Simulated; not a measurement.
# CuI: response to strain, part 2 of 2

CuI is deformed so: equal xx and yy strain of +3 %. What stress and forces result, by LAPW, PAW and all-electron datasets made for the crystal?

DFT PBE; a database cell (COD). «Crystal datasets» are all-electron PAW datasets made for this crystal. The steps go on from the part before.

## 5. All-electron PAW on datasets made for the crystal

input.yaml reads:

```yaml
crystal:
  lattice:
    - [4.4393002273, 0.0, 0.0]
    - [-2.2196501137, 3.8445467718, 0.0]
    - [0.0, 0.0, 7.09]
  atoms:
    - { symbol: Cu, position: [0.3333333333, 0.6666666667, 0.0] }
    - { symbol: Cu, position: [0.6666666667, 0.3333333333, 0.5] }
    - { symbol: I, position: [0.3333333333, 0.6666666667, 0.385] }
    - { symbol: I, position: [0.6666666667, 0.3333333333, 0.885] }
kpoints:
  mp_grid: { grid: [11, 11, 6] }
scf:
  occupations: { method: fermi_dirac, width: 0.03 }
hamiltonian:
  xc: pbe
  pseudopotentials: { kind: all_electron, datasets: crystal }
output:
  forces: true
  stress: true
  eigenvalues: true
  efg: { contact_densities: true }
```

The run is started by

```sh
$ dft run input.yaml --threads 1 --pin off --max-ram 4096MiB --backend cpu --events-out ev --progress --plain --runs-dir out
```

Standard output:

```text
hamiltonian.pseudopotentials.datasets: crystal makes datasets for this crystal and solves the spheres of its atoms anew in each pass: cutoff 220.0 eV, the density's 880.0 eV; for an error of 0.50 meV an atom under PBE, 2.0 meV for the cell; an energy difference from a run of another recipe may be off by several times the error for the cell, under r2SCAN by more, where some 0.1 meV an atom stays at smaller errors; Cu in spheres of 1.376 Å, 11 of its electrons in bands, 8 on its site; I in spheres of 1.312 Å, 7 of its electrons in bands, 10 on its site; only band paths and densities of states list, in semicore columns, the levels of the semicore shells that are solved separately: 3s of Cu, 3p of Cu, 4d of I
I: output.efg is read without spin–orbit coupling, which moves field gradients at and beside such atoms by some per cent and up to a factor of two; PAW files take it under magnetization.noncollinear and magnetization.spin_orbit
Engine: dft
Pseudopotentials: kind: all_electron
Pseudopotential: Cu, paw, valence charge 19, recommended cutoff 220 eV (normal), Koelling and Harmon's equation, gaussian nucleus
Pseudopotential: I, paw, valence charge 17, recommended cutoff 220 eV (normal), Koelling and Harmon's equation, gaussian nucleus
Functional definition: PBE
  parameter kappa = 0.804
  parameter beta = 0.06672455060314922
  exchange = pbe_x(kappa = kappa, mu = beta*pi^2/3)
  correlation = pbe_c(beta = beta)
Crystal: 4 atoms, lattice volume = 121.006 Å³
Basis set: ecut = 220 eV, 905 PW (Γ), exchange–correlation on 48×48×72 points (8 copies of the dense FFT grid, shifted against one another)
Bands: 22, of which v1, the nominal top of the filled ones, is band 18 counted from 1 (17 counted from 0)
Symmetry: 12 space group operations
Space group: P63mc (ITA 186), of the structure as read, at distance tolerance 4.9e-5 Å
k-points: 64 of 726 (time reversal used)
Non-local potential: Cu, projectors of the file, l = 0: 1, l = 1: 1, l = 2: 2
Non-local potential: I, projectors of the file, l = 0: 1, l = 1: 1
PAW form: soft (Blöchl's): semilocal exchange-correlation on the pseudo side does not see the compensation charge
PAW one-centre angular grid: Cu, 590 points (default); XC on its mesh's 1925 points in the sphere
PAW one-centre angular grid: I, 110 points (default); XC on its mesh's 1843 points in the sphere
Initial density: superposition of atomic densities (neutral atoms: chi_scale 0, normalization atom)
Initial wavefunctions: pseudopotential atomic-orbital guess
Functional: x = pbe(κ = 0.804, μ = 0.2195149727645171), c = pbe(β = 0.06672455060314922)
iter 1 solved again at ethr=5.14e-3 eV; its pass at ethr=1.00e-1 eV (dr2=1.85e0 eV) is discarded
SCF iter   1: F=—  HF=-477353.069039 eV  |F-HF|=—  |Δ(HF+E_count)|=         —  Δρ=3.15e-2  dr2=1.29e0  ethr=5.14e-3  ⟨swp⟩=5.0  Hψ=8169  notcnv=0
preconditioner: auto → Resta (q_TF=auto, 2.229 Å⁻¹)  ε∞=9.9  [insulator: Δε(μ)=0.344 eV  Ē_g=6.792 eV  σ=0.030 eV  W_gap=0.99  n_scr=22 (ndim 8)  ℏωp=20.3 eV  f_vac=0.036  D(μ)=0.00/eV (n_scr^D=0)  ε∞_Penn≈9.9]
SCF iter   2: F=—  HF=-477353.092470 eV  |F-HF|=—  |Δ(HF+E_count)|=   2.34e-2  Δρ=1.18e-2  dr2=1.64e-1  ethr=3.57e-3  ⟨swp⟩=3.9  Hψ=4097  notcnv=0  defer=2
SCF iter   3: F=—  HF=-477352.851197 eV  |F-HF|=—  |Δ(HF+E_count)|=   2.41e-1  Δρ=1.17e-2  dr2=1.65e-1  ethr=4.55e-4  ⟨swp⟩=4.2  Hψ=4649  notcnv=0  defer=4
iter 4 solved again at ethr=4.09e-5 eV; its pass at ethr=4.55e-4 eV (dr2=1.47e-2 eV) is discarded
SCF iter   4: F=—  HF=-477352.827716 eV  |F-HF|=—  |Δ(HF+E_count)|=   2.35e-2  Δρ=3.26e-3  dr2=1.30e-2  ethr=4.09e-5  ⟨swp⟩=3.2  Hψ=6250  notcnv=0  defer=8
eigensolver tolerance schedule: the retry pair's looser diagonalisation over-reported the residual by 0.13 of it (diagonalisation noise at 0.15 of the residual, at the tolerance the schedule requests for it); recorded, not acted on — ethr = c·dr2/N_el stays at c = 1.0e-1
SCF iter   5: F=—  HF=-477352.827960 eV  |F-HF|=—  |Δ(HF+E_count)|=   2.44e-4  Δρ=1.32e-3  dr2=2.39e-3  ethr=3.61e-5  ⟨swp⟩=2.7  Hψ=2728  notcnv=0  defer=6
SCF iter   6: F=—  HF=-477352.830286 eV  |F-HF|=—  |Δ(HF+E_count)|=   2.33e-3  Δρ=6.62e-4  dr2=8.09e-4  ethr=6.65e-6  ⟨swp⟩=3.2  Hψ=4243  notcnv=0  defer=7
SCF iter   7: F=—  HF=-477352.830433 eV  |F-HF|=—  |Δ(HF+E_count)|=   1.47e-4  Δρ=2.80e-4  dr2=2.00e-4  ethr=2.25e-6  ⟨swp⟩=2.8  Hψ=2660  notcnv=0  defer=3
SCF iter   8: F=—  HF=-477352.830537 eV  |F-HF|=—  |Δ(HF+E_count)|=   1.05e-4  Δρ=1.63e-4  dr2=3.70e-5  ethr=5.57e-7  ⟨swp⟩=3.9  Hψ=3743  notcnv=0  defer=3
SCF iter   9: F=—  HF=-477352.830532 eV  |F-HF|=—  |Δ(HF+E_count)|=   5.67e-6  Δρ=1.04e-4  dr2=1.49e-5  ethr=1.03e-7  ⟨swp⟩=2.0  Hψ=2572  notcnv=0  defer=3
SCF iter  10: F=—  HF=-477352.830530 eV  |F-HF|=—  |Δ(HF+E_count)|=   1.14e-6  Δρ=9.36e-6  dr2=1.89e-7  ethr=4.14e-8  ⟨swp⟩=3.5  Hψ=3571  notcnv=0  defer=3
SCF iter  11: F=—  HF=-477352.830531 eV  |F-HF|=—  |Δ(HF+E_count)|=   4.08e-7  Δρ=2.82e-6  dr2=1.79e-8  ethr=5.26e-10  ⟨swp⟩=3.1  Hψ=3704  notcnv=0  defer=2
SCF iter  12: F=—  HF=-477352.830556 eV  |F-HF|=—  |Δ(HF+E_count)|=   2.56e-5  Δρ=1.10e-5  dr2=4.12e-8  ethr=4.98e-11  ⟨swp⟩=4.0  Hψ=4598  notcnv=0  defer=1
SCF iter  13: F=—  HF=-477352.830561 eV  |F-HF|=—  |Δ(HF+E_count)|=   4.41e-6  Δρ=5.57e-5  dr2=4.10e-6  ethr=4.98e-11  ⟨swp⟩=5.3  Hψ=5515  notcnv=0
SCF iter  14: F=—  HF=-477352.830557 eV  |F-HF|=—  |Δ(HF+E_count)|=   4.16e-6  Δρ=9.81e-6  dr2=1.07e-7  ethr=4.98e-11  ⟨swp⟩=5.3  Hψ=5609  notcnv=0
SCF iter  15: F=-477352.830556 eV  HF=-477352.830557 eV  |F-HF|=1.83e-8  |Δ(HF+E_count)|=   8.55e-8  Δρ=2.43e-6  dr2=6.84e-9  ethr=4.98e-11  ⟨swp⟩=4.0  Hψ=4298  notcnv=0
SCF 1 converged in 15 iterations: F = -477352.830549 eV  dr2 = 6.84e-9
  Residual-converged pass: ⟨swp⟩=2.0  Hψ=2226  notcnv=0  max |occ|·‖R‖ = 6.5e-6 eV (tolerance 6.7e-6 eV)  dr2=6.86e-9  dr2_onsite=1.46e-8  max |Δocc| = 5.8e-13
SCF converged after 15 iterations
Free energy (F): -477352.830549 eV
Harris-Foulkes:  -477352.830549 eV  (|F-HF|=1.83e-8)
Internal energy: -477352.830549 eV  (E = F + TS)
E sigma→0 (E₀):  -477352.830549 eV
Past the cutoff: the bands carry plane waves up to 1.75 times it, of which those up to 1.5 times it add -0.000483 eV an atom, each by itself; the spheres take 0.000455 eV an atom off the energy for waves past 1.75 times it
By the cutoff:   a pressure is off by up to 0.007 GPa (1.2 times the spheres' own share and the shells' term, over an atom's volume, and 0.004 GPa: a bound that held against runs at twice the plane waves)
Past the cutoffs: a stress includes 0.0046 GPa for waves and charges beyond them, in addition to the slope of what the spheres take
In the spheres:  the bands' charges fall short by 4.9e-7 e at most (sound up to 1e-3), those of shells solved beside the bands by 2.6e-7 e (sound up to 5e-4)
Fermi energy:    8.568587 eV
--- Per-component energies (eV) ---
  The terms above E_closure are by the made datasets' own strengths, without shells solved beside the bands.
--- Forces (eV/Å), atoms counted from 1 ---
  atom   1  Cu    -0.00000000     0.00000000     0.06753215
  atom   2  Cu     0.00000000    -0.00000000     0.06753215
  atom   3  I      0.00000000    -0.00000000    -0.06754643
  atom   4  I     -0.00000000     0.00000000    -0.06754643
  max |Σ_I F_I| component: 2.86e-5 eV/Å
--- Stress (GPa, compression-positive) ---
       -2.611489       0.000000      -0.000000
       -0.000000      -2.611489      -0.000000
        0.000000       0.000000      -1.756865
  P = ⅓ Tr σ = -2.3266 GPa (-23.266 kbar)
  It holds what live shells' own plane waves past their cutoff add
--- PAW observables at the nuclei: V_zz in 10²¹ V/m², potentials from the cell's mean, atoms counted from 1 ---
  atom   1  Cu V_zz =    +0.143782   η = 0.0000   by run symmetry: allowed
            electrostatic potential = -3754.352819 V   contact ρ = 147612.854646 e/Å³
  atom   2  Cu V_zz =    +0.143782   η = 0.0000   by run symmetry: allowed
            electrostatic potential = -3754.352819 V   contact ρ = 147612.854646 e/Å³
  atom   3  I  V_zz =    -3.750057   η = 0.0000   by run symmetry: allowed
            electrostatic potential = -8886.668076 V   contact ρ = 1603733.948794 e/Å³
  atom   4  I  V_zz =    -3.750057   η = 0.0000   by run symmetry: allowed
            electrostatic potential = -8886.668076 V   contact ρ = 1603733.948794 e/Å³
--- Band table (eV; the first three rows and the last of 64) ---
  k-point 0: bands = ["-5.5633", "-5.0953", "3.0247", "4.6565", "4.6565", "4.7309", "4.7309", "4.8982", "6.4763", "6.4763", "6.5774", "6.5774", "6.6219", "7.5069", "7.5069", "7.9700", "8.0600", "8.0600", "9.0298", "9.7868"]
  k-point 1: bands = ["-5.5348", "-5.1300", "3.1325", "4.6604", "4.6604", "4.7248", "4.7248", "4.7467", "6.4855", "6.4855", "6.5736", "6.5736", "6.6746", "7.5387", "7.5387", "7.6999", "8.0178", "8.0178", "9.4272", "9.8399"]
  k-point 2: bands = ["-5.4552", "-5.2220", "3.4356", "4.3576", "4.6719", "4.6719", "4.7090", "4.7090", "6.5091", "6.5091", "6.5606", "6.5606", "6.8227", "7.3338", "7.6297", "7.6297", "7.9064", "7.9064", "9.9774", "9.9844"]
  k-point 63: bands = ["-5.0125", "-5.0125", "3.0972", "3.0972", "4.0783", "4.0783", "4.8630", "4.8630", "6.4420", "6.4420", "6.5786", "6.5786", "6.6838", "6.6838", "6.8058", "6.8058", "7.2206", "7.2206", "11.3214", "11.3214"]
```

It took 50 s on 1 thread of Arm Neoverse V1, shared host; peak memory 0.81 GiB.

Read from it: pressure -2.33 GPa; gap on the k mesh 0.97 eV; largest force 0.068 eV/Å; Vzz Cu1 0.14 (η = 0.00), I3 -3.75 (η = 0.00) (10²¹ V/m²).

## 6. Side by side

Stress (GPa, compression positive):

```csv
method,xx,yy,zz,yz,xz,xy
LAPW,-2.61,-2.61,-1.75,0.00,0.00,0.00
PAW,-2.62,-2.62,-1.76,0.00,0.00,0.00
crystal datasets,-2.61,-2.61,-1.76,0.00,0.00,0.00
```

Forces (eV/Å):

```csv
atom,LAPW x,LAPW y,LAPW z,PAW x,PAW y,PAW z,crystal datasets x,crystal datasets y,crystal datasets z
Cu1,0.000,0.000,0.068,0.000,0.000,0.067,0.000,0.000,0.068
Cu2,0.000,0.000,0.068,0.000,0.000,0.067,0.000,0.000,0.068
I3,0.000,0.000,-0.068,0.000,0.000,-0.067,0.000,0.000,-0.068
I4,0.000,0.000,-0.068,0.000,0.000,-0.067,0.000,0.000,-0.068
```

| method | pressure (GPa) | gap on the k mesh (eV) | largest force (eV/Å) | Vzz Cu1 (10²¹ V/m²) | Vzz I3 (10²¹ V/m²) | SCF cycles, all passes |
| --- | --- | --- | --- | --- | --- | --- |
| LAPW | -2.32 | 0.97 | 0.068 | – | – | 11 |
| PAW | -2.33 | 0.97 | 0.067 | 0.15 | -3.76 | 8 |
| crystal datasets | -2.33 | 0.97 | 0.068 | 0.14 | -3.75 | 15 |

## 7. Outcome

This closing draws on all 2 parts.

| quantity | value |
| --- | --- |
| pressure | LAPW -2.32, PAW -2.33, crystal datasets -2.33 GPa |
| largest shear or deviatoric stress (LAPW) | 0.57 GPa |

What this shows: The largest part of the stress beyond the pressure is 0.57 GPa in size, in the zz component; the atoms are carried along and not relaxed. No run of the undeformed cell stands beside it, so the pressure holds what the given cell had before the change. PAW: stress within 0.01 GPa of LAPW, forces within 1 meV/Å. Crystal datasets: stress within 0.01 GPa of LAPW, forces within 1 meV/Å. Spin-orbit coupling is left out, though the cell holds I; in elements this heavy it can shift bands and gaps by tenths of an eV.
